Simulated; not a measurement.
# MnCoGe (P6_3/mmc): equation of state, part 3 of 4

Aim: the bulk modulus of MnCoGe (P6_3/mmc) from energies at several volumes around the relaxed one, with shape and atoms relaxed at each.

DFT PBE, scalar-relativistic, plane waves, PAW. Earlier steps stand in the parts before.

**4. Volume × 0.960**

Contents of input.yaml:

```yaml
crystal:
  lattice:
    - [4.0288431586, 0.0, 0.0]
    - [-2.0144215793, 3.4890805232, 0.0]
    - [0.0, 0.0, 5.0428187528]
  atoms:
    - { symbol: Mn, position: [0.0, 0.0, 0.0], spin: 2.85 }
    - { symbol: Mn, position: [0.0, 0.0, 0.5], spin: 2.85 }
    - { symbol: Co, position: [0.3333333333, 0.6666666667, 0.75], spin: 0.51 }
    - { symbol: Co, position: [0.6666666667, 0.3333333333, 0.25], spin: 0.51 }
    - { symbol: Ge, position: [0.6666666667, 0.3333333333, 0.75] }
    - { symbol: Ge, position: [0.3333333333, 0.6666666667, 0.25] }
basis:
  ecutwfc: 420
  ecutrho_ratio: 4
kpoints:
  mp_grid: { grid: [12, 12, 8] }
hamiltonian:
  xc: pbe
scf:
  occupations: { method: gaussian, width: 0.05 }
output:
  forces: true
  stress: true
  eigenvalues: true
  populations: true
magnetization:
  spin_polarized: true
relax:
  f_tol: 0.01
  max_steps: 40
  cell: { stress_tol: 0.1, fix: [volume] }
```

Run with:

```sh
> dft run input.yaml --threads 2 --pin off --max-ram 5120MiB --backend cpu --events-out ev --progress --plain --runs-dir out
```

The program printed:

```text
Warning: RAYON_NUM_THREADS=2 ignored (pool sized by the plan → 2); use --threads N
Engine: dft, x86_64-unknown-linux-gnu
Pseudopotentials: kind: paw
Pseudopotential: Mn, paw, valence charge 15, recommended cutoff 420 eV (normal), Mn.paw
Pseudopotential: Co, paw, valence charge 17, recommended cutoff 420 eV (normal), Co.paw
Pseudopotential: Ge, paw, valence charge 14, recommended cutoff 420 eV (normal), Ge.paw
Functional definition: PBE
  parameter kappa = 0.804
  parameter beta = 0.06672455060314922
  exchange = pbe_x(kappa = kappa, mu = beta*pi^2/3)
  correlation = pbe_c(beta = beta)
Crystal: 6 atoms, lattice volume = 70.887 Å³
Basis set: ecut = 420 eV, 1397 PW (Γ), exchange–correlation on 54×54×72 points (8 copies of the dense FFT grid, shifted against one another)
Bands: 60, of which v1, the nominal top of the filled ones, is band 46 counted from 1 (45 counted from 0)
Symmetry: 24 space group operations
Space group: P63/mmc (ITA 194), of the structure as read, at distance tolerance 4.1e-5 Å
Magnetic group: BNS 194.263 (UNI 1493), of the structure as read, at distance tolerance 4.1e-5 Å
k-points: 95 of 1152
Non-local potential: Mn, projectors of the file, l = 0: 3, l = 1: 2, l = 2: 3, l = 3: 1
Non-local potential: Co, projectors of the file, l = 0: 3, l = 1: 2, l = 2: 3, l = 3: 1
Non-local potential: Ge, projectors of the file, l = 0: 2, l = 1: 2, l = 2: 3, l = 3: 1
PAW form: soft (Blöchl's): semilocal exchange-correlation on the pseudo side does not see the compensation charge
PAW one-centre angular grid: Mn, 590 points (default); XC on 64 Gauss nodes
PAW one-centre angular grid: Co, 590 points (default); XC on 64 Gauss nodes
PAW one-centre angular grid: Ge, 590 points (default); XC on 64 Gauss nodes
Initial density: superposition of atomic densities (chi_scale 0.1, normalization cell)
Starting moments: Σ|m| = 6.72 μB on 4 of 6 sites
Initial wavefunctions: pseudopotential atomic-orbital guess
Functional: x = pbe(κ = 0.804, μ = 0.2195149727645171), c = pbe(β = 0.06672455060314922)
iter 1 solved again at ethr=3.01e-3 eV; its pass at ethr=3.10e-3 eV (dr2=2.77e0 eV) is discarded
SCF iter   1: F=—  HF=-26636.993575 eV  |F-HF|=—  |Δ(HF+E_count)|=         —  Δρ=4.51e-2 (↑4.51e-2 ↓3.90e-2)  dr2=2.78e0  dr2_m=2.33e-1  M=5.777 μB ∫|m|=6.174 μB  β_m=0.30  ethr=3.01e-3  ⟨swp⟩=1.3  Hψ=48414  notcnv=0
Mixer restart at iter 1: flushing history
preconditioner: auto → Kerker (q_TF=auto, 2.849 Å⁻¹)  [metal: Δε(μ)=0.010 eV  Ē_g=14.379 eV  σ=0.050 eV  W_gap=0.11  n_scr=22 (ndim 8)  ℏωp=34.2 eV  f_vac=0.000  D(μ)=4.01/eV (n_scr^D=40)]
spin=Collinear: Kerker preconditioning applied to the charge; magnetization (m = ρ↑ − ρ↓) channel mixes plain (no charge-response kernel on spin).
SCF iter   2: F=—  HF=-26636.710439 eV  |F-HF|=—  |Δ(HF+E_count)|=   2.83e-1  Δρ=2.11e-2 (↑1.80e-2 ↓2.11e-2)  dr2=7.13e-1  dr2_m=9.50e-2  M=5.903 μB ∫|m|=6.344 μB  β_m=0.35  ethr=3.01e-3  ⟨swp⟩=2.0  Hψ=15546  notcnv=0
SCF iter   3: F=—  HF=-26638.474829 eV  |F-HF|=—  |Δ(HF+E_count)|=    1.76e0  Δρ=1.68e-2 (↑1.68e-2 ↓1.61e-2)  dr2=6.37e-1  dr2_m=4.78e-2  M=5.943 μB ∫|m|=6.413 μB  β_m=0.68  ethr=7.75e-4  ⟨swp⟩=2.0  Hψ=14627  notcnv=0  defer=1049
SCF iter   4: F=—  HF=-26640.871291 eV  |F-HF|=—  |Δ(HF+E_count)|=    2.40e0  Δρ=1.80e-2 (↑1.80e-2 ↓1.63e-2)  dr2=7.96e-1  dr2_m=1.56e-3  M=5.913 μB ∫|m|=6.455 μB  β_m=0.66  ethr=6.92e-4  ⟨swp⟩=3.0  Hψ=17983  notcnv=0  defer=1081
SCF iter   5: F=—  HF=-26640.883488 eV  |F-HF|=—  |Δ(HF+E_count)|=   1.22e-2  Δρ=7.47e-3 (↑7.47e-3 ↓6.53e-3)  dr2=9.64e-2  dr2_m=4.51e-4  M=5.894 μB ∫|m|=6.458 μB  β_m=0.65  ethr=6.92e-4  ⟨swp⟩=3.0  Hψ=18602  notcnv=0  defer=1062
SCF iter   6: F=—  HF=-26640.882607 eV  |F-HF|=—  |Δ(HF+E_count)|=         —  Δρ=6.77e-3 (↑6.77e-3 ↓4.69e-3)  dr2=4.29e-2  dr2_m=2.73e-3  M=5.817 μB ∫|m|=6.377 μB  β_m=0.65  ethr=1.05e-4  ⟨swp⟩=2.0  Hψ=16343  notcnv=0  defer=1062
Mixer restart at iter 6: flushing history
SCF iter   7: F=—  HF=-26640.902754 eV  |F-HF|=—  |Δ(HF+E_count)|=   2.01e-2  Δρ=1.82e-3 (↑1.82e-3 ↓1.46e-3)  dr2=2.81e-3  dr2_m=1.73e-4  M=5.829 μB ∫|m|=6.388 μB  β_m=0.63  ethr=4.66e-5  ⟨swp⟩=2.1  Hψ=21757  notcnv=0  defer=1062
SCF iter   8: F=—  HF=-26640.901435 eV  |F-HF|=—  |Δ(HF+E_count)|=   1.32e-3  Δρ=2.92e-3 (↑2.92e-3 ↓2.21e-3)  dr2=1.27e-2  dr2_m=1.35e-4  M=5.821 μB ∫|m|=6.377 μB  β_m=0.63  ethr=3.05e-6  ⟨swp⟩=2.0  Hψ=22197  notcnv=0  defer=1062
SCF iter   9: F=—  HF=-26640.901669 eV  |F-HF|=—  |Δ(HF+E_count)|=   2.34e-4  Δρ=5.11e-4 (↑4.48e-4 ↓5.11e-4)  dr2=4.69e-4  dr2_m=6.88e-6  M=5.821 μB ∫|m|=6.377 μB  β_m=0.73  ethr=3.05e-6  ⟨swp⟩=2.0  Hψ=22394  notcnv=0  defer=1066
SCF iter  10: F=—  HF=-26640.901909 eV  |F-HF|=—  |Δ(HF+E_count)|=   2.40e-4  Δρ=7.11e-4 (↑5.81e-4 ↓7.11e-4)  dr2=3.39e-4  dr2_m=1.11e-4  M=5.829 μB ∫|m|=6.385 μB  β_m=0.75  ethr=5.10e-7  ⟨swp⟩=2.1  Hψ=18732  notcnv=0  defer=1068
SCF iter  11: F=—  HF=-26640.901907 eV  |F-HF|=—  |Δ(HF+E_count)|=   2.09e-6  Δρ=2.25e-4 (↑1.24e-4 ↓2.25e-4)  dr2=4.39e-5  dr2_m=1.38e-5  M=5.827 μB ∫|m|=6.383 μB  β_m=0.88  ethr=3.68e-7  ⟨swp⟩=2.0  Hψ=20164  notcnv=0  defer=1061
SCF iter  12: F=—  HF=-26640.901904 eV  |F-HF|=—  |Δ(HF+E_count)|=   2.33e-6  Δρ=2.76e-4 (↑2.76e-4 ↓2.32e-4)  dr2=9.55e-5  dr2_m=1.22e-5  M=5.831 μB ∫|m|=6.388 μB  β_m=0.88  ethr=4.78e-8  ⟨swp⟩=2.0  Hψ=19822  notcnv=0  defer=1062
SCF iter  13: F=—  HF=-26640.901920 eV  |F-HF|=—  |Δ(HF+E_count)|=   1.59e-5  Δρ=7.65e-5 (↑7.65e-5 ↓7.31e-5)  dr2=1.11e-5  dr2_m=2.98e-8  M=5.829 μB ∫|m|=6.385 μB  β_m=0.78  ethr=4.78e-8  ⟨swp⟩=2.0  Hψ=18271  notcnv=0  defer=1061
SCF iter  14: F=—  HF=-26640.901920 eV  |F-HF|=—  |Δ(HF+E_count)|=   2.76e-7  Δρ=1.86e-5 (↑1.86e-5 ↓9.59e-6)  dr2=1.05e-7  dr2_m=1.11e-7  M=5.828 μB ∫|m|=6.385 μB  β_m=0.89  ethr=1.21e-8  ⟨swp⟩=2.0  Hψ=17039  notcnv=0  defer=1062
SCF iter  15: F=—  HF=-26640.901920 eV  |F-HF|=—  |Δ(HF+E_count)|=   2.47e-8  Δρ=4.14e-6 (↑4.14e-6 ↓3.40e-6)  dr2=3.98e-8  dr2_m=1.69e-9  M=5.828 μB ∫|m|=6.385 μB  β_m=0.95  ethr=1.14e-10  ⟨swp⟩=2.1  Hψ=19216  notcnv=0  defer=1062
SCF iter  16: F=-26640.901920 eV  HF=-26640.901920 eV  |F-HF|=1.55e-8  |Δ(HF+E_count)|=  3.46e-10  Δρ=2.97e-6 (↑2.97e-6 ↓2.81e-6)  dr2=1.76e-8  dr2_m=3.57e-10  M=5.828 μB ∫|m|=6.385 μB  ethr=4.33e-11  ⟨swp⟩=7.3  Hψ=42813  notcnv=0
SCF 1 converged in 16 iterations: F = -26640.901920 eV  dr2 = 1.76e-8
relax step   1: F+E_penalty+E_count = -26640.90191994 eV  Δ(F+E_penalty+E_count) = +0.000e0 eV  max|allowed force component| = 1.483e-16 eV/Å  Δτ_max = 0.0000 Å  P = +7.149 GPa  Ω = 70.887 Å³  fix = [volume]  reactions: volume +7.149 GPa  (16 SCF iters, dr2 threshold 1.00e-7 eV, accepted)
[... 15 lines left out ...]
relax step   2: F+E_penalty+E_count = -26640.90222997 eV  Δ(F+E_penalty+E_count) = -3.100e-4 eV  max|allowed force component| = 3.779e-16 eV/Å  Δτ_max = 0.0000 Å  P = +7.108 GPa  Ω = 70.887 Å³  energy of the carried Pulay correction = -9.087e-7 eV  fix = [volume]  reactions: volume +7.108 GPa  (8 SCF iters, dr2 threshold 6.00e-7 eV, accepted)
[... 12 lines left out ...]
relax step   3: F+E_penalty+E_count = -26640.90231736 eV  Δ(F+E_penalty+E_count) = -8.739e-5 eV  max|allowed force component| = 9.483e-17 eV/Å  Δτ_max = 0.0000 Å  P = +7.073 GPa  Ω = 70.887 Å³  energy of the carried Pulay correction = -1.716e-6 eV  fix = [volume]  reactions: volume +7.073 GPa  (8 SCF iters, dr2 threshold 1.91e-7 eV, accepted)
[... 12 lines left out ...]
relax step   4: F+E_penalty+E_count = -26640.90231763 eV  Δ(F+E_penalty+E_count) = -2.646e-7 eV  max|allowed force component| = 9.483e-17 eV/Å  Δτ_max = 0.0000 Å  P = +7.074 GPa  Ω = 70.887 Å³  fix = [volume]  reactions: volume +7.074 GPa  stress off target by 3.62e-4 GPa on what of the cell is left free  SCF on the basis re-selected at this cell (its energy is not comparable with the rows above)  (7 SCF iters)
basis re-selected at this cell: Δ(F+E_penalty+E_count) = -2.646e-7 eV, ΔP = +0.000 GPa vs the last step (what re-selecting the basis moved, of the pressure what is left beyond the Pulay correction that the steps carried, after the strain that the cell walked since its last selection, with what the two solves' SCF thresholds leave and, on support functions, any second-order correction that the steps lacked; it is no measure of the basis error at this ecutwfc). This SCF's stress stands 3.62e-4 GPa from its target on what of the cell is left free (relax.cell.stress_tol is 1.00e-1 GPa) and its largest allowed force component is 9.48e-17 eV/Å (relax.f_tol is 1.00e-2 eV/Å): within both
SCF converged after 7 iterations
Magnetization: 5.8239 μB (48.9119 up, 43.0881 down)
Absolute magnetization: 6.3817 μB (∫|ρ↑−ρ↓|, with the PAW one-centre terms)
Spin contamination: 0.2410 ħ² per cell (⟨S²⟩ above its minimum at these occupations)
Per-site moments (μB) at R_I (Å): [(2.4916150391940146, 1.0379504564159103), (2.4916150391940137, 1.0379504564159103), (0.43553660077094347, 0.9604815622726897), (0.435536600770943, 0.9604815622726897), (-0.05664170478138864, 0.9604815622726897), (-0.05664170478138868, 0.9604815622726897)]
Free energy (F): -26640.902318 eV
Harris-Foulkes:  -26640.902318 eV  (|F-HF|=1.67e-10)
Internal energy: -26640.896019 eV  (E = F + TS)
E sigma→0 (E₀):  -26640.899168 eV
Entropy (-TS):   -0.006299 eV (-1.050 meV/atom)
Fermi energy:    18.363023 eV
--- Per-component energies (eV) ---
  E_band       = -899.792357
  E_kinetic    = 1757.959737
  E_local      = -12873.879388  (includes V_loc(G=0)·N_el)
  E_nonlocal   = 2243.318495
  E_hartree    = 5517.413739
  E_xc         = -702.193790
  E_vxc        = -838.662086  (∫ρ·V_xc dr)
  E_paw        = -9683.110245  (= ΣΔE_a)
  E_vpaw       = -2223.357804  (= ΣTr[D̂ρ^β])
  E_aug_tail   = 0.000771  (compensation charges beyond the density's cutoff)
  E_ewald      = -12900.405337
  E_smearing   = -0.006299  (= −TS)
  E_closure    = -0.000000  (closes the sum)
  Σ components = -26640.902318   (vs F -26640.902318, Δ=0.00e0)
--- Forces (eV/Å), atoms counted from 1 ---
  atom   1  Mn     0.00000000    -0.00000000     0.00000000
  atom   2  Mn    -0.00000000    -0.00000000     0.00000000
  atom   3  Co     0.00000000     0.00000000    -0.00000000
  atom   4  Co    -0.00000000     0.00000000     0.00000000
  atom   5  Ge     0.00000000     0.00000000     0.00000000
  atom   6  Ge     0.00000000     0.00000000    -0.00000000
  max |Σ_I F_I| component: 4.63e-17 eV/Å
--- Stress (GPa, compression-positive) ---
        7.073342      -0.000000       0.000000
       -0.000000       7.073342       0.000000
        0.000000       0.000000       7.073886
  P = ⅓ Tr σ = 7.0735 GPa (70.735 kbar)
--- Band table (eV; the first three rows and the last of 190) ---
  k-point 0 ↑: bands = ["-76.6399", "-76.6394", "-62.0857", "-62.0439", "-39.9929", "-39.9929", "-39.9908", "-39.9908", "-39.8992", "-39.8926", "-30.9365", "-30.9365", "-30.9001", "-30.9001", "-30.8208", "-30.4803", "-6.2445", "-6.2368", "-6.2206", "-6.2206", "-6.1873", "-6.1873", "-6.1790", "-6.1790", "-6.1769", "-6.1769", "5.6683", "9.6452", "12.2369", "13.1724", "13.1724", "14.6266", "14.8829", "14.8829", "14.9341", "14.9341", "15.1090", "15.1090", "16.9550", "16.9550", "16.9776", "17.2222", "17.2222", "17.3578", "17.3578", "17.7578", "18.2950", "18.2950", "19.4091", "20.7176", "21.4169", "21.5908", "21.5908", "21.6753", "21.6753", "22.9915", "22.9915", "23.5059", "27.4025", "27.4025"]
[... 3 lines left out ...]
--- Relaxed structure (3 steps of the walk, 3 accepted, 1 SCFs on fresh bases) ---
  F+E_penalty+E_count = -26640.90231763 eV   max|allowed force component| = 9.483e-17 eV/Å   (the final SCF, on the basis selected at the relaxed cell)
  cell:  # Å, volume = 70.8867 Å³
    - [4.032976643853162, 4.374644108871909e-34, 7.640647758932073e-20]
    - [-2.016488321926581, 3.4926602264461444, -3.8203238794660366e-20]
    - [9.563639061027715e-20, 0.0, 5.0324870614104755]
  atoms:
    - { symbol: Mn, position: [5.823771805729881e-35, -2.2951576802183675e-35, 1.8091145695151493e-49] }
    - { symbol: Mn, position: [6.319457630020618e-35, -2.0939121216188445e-35, 0.49999999999999994] }
    - { symbol: Co, position: [0.33333333333333337, 0.6666666666666667, 0.75] }
    - { symbol: Co, position: [0.6666666666666665, 0.33333333333333337, 0.24999999999999997] }
    - { symbol: Ge, position: [0.6666666666666665, 0.33333333333333337, 0.75] }
    - { symbol: Ge, position: [0.33333333333333337, 0.6666666666666667, 0.24999999999999997] }
--- Löwdin populations: 6 sites ---
  site symbol       q [e]    m [muB]
     0     Mn     14.4838     2.6604
     1     Mn     14.4838     2.6604
     2     Co     16.6368     0.4273
     3     Co     16.6368     0.4273
     4     Ge     14.5625    -0.1670
     5     Ge     14.5625    -0.1670
  spilling = 0.006888 (of n_electrons = 92.000000)
```

Wall time 82 s (2 threads of Intel Xeon 6975P-C (Granite Rapids), shared host); peak memory 0.93 GiB.

Relaxation path:

```tsv
step	energy from step 1 (meV/atom)	largest force component (eV/Å)	pressure (GPa)	volume (Å³/atom)
1	0.0	0.000	7.15	11.814
2	-0.1	0.000	7.11	11.814
3	-0.1	0.000	7.07	11.814
4	-0.1	0.000	7.07	11.814
```

Step 1 is the start. Step 4 repeats the geometry before it on a plane-wave basis chosen anew for the final cell, which leaves the energy as it was. The run keeps the 24 symmetry operations that it found, so it can't reach a distortion that breaks them.

Read off: volume 11.814 Å³/atom, pressure 7.07 GPa, a metal on this mesh, moments in the atoms' spheres Mn 2.49; Co 0.44; Ge -0.06 μB.

(Continued in part 4 of 4.)
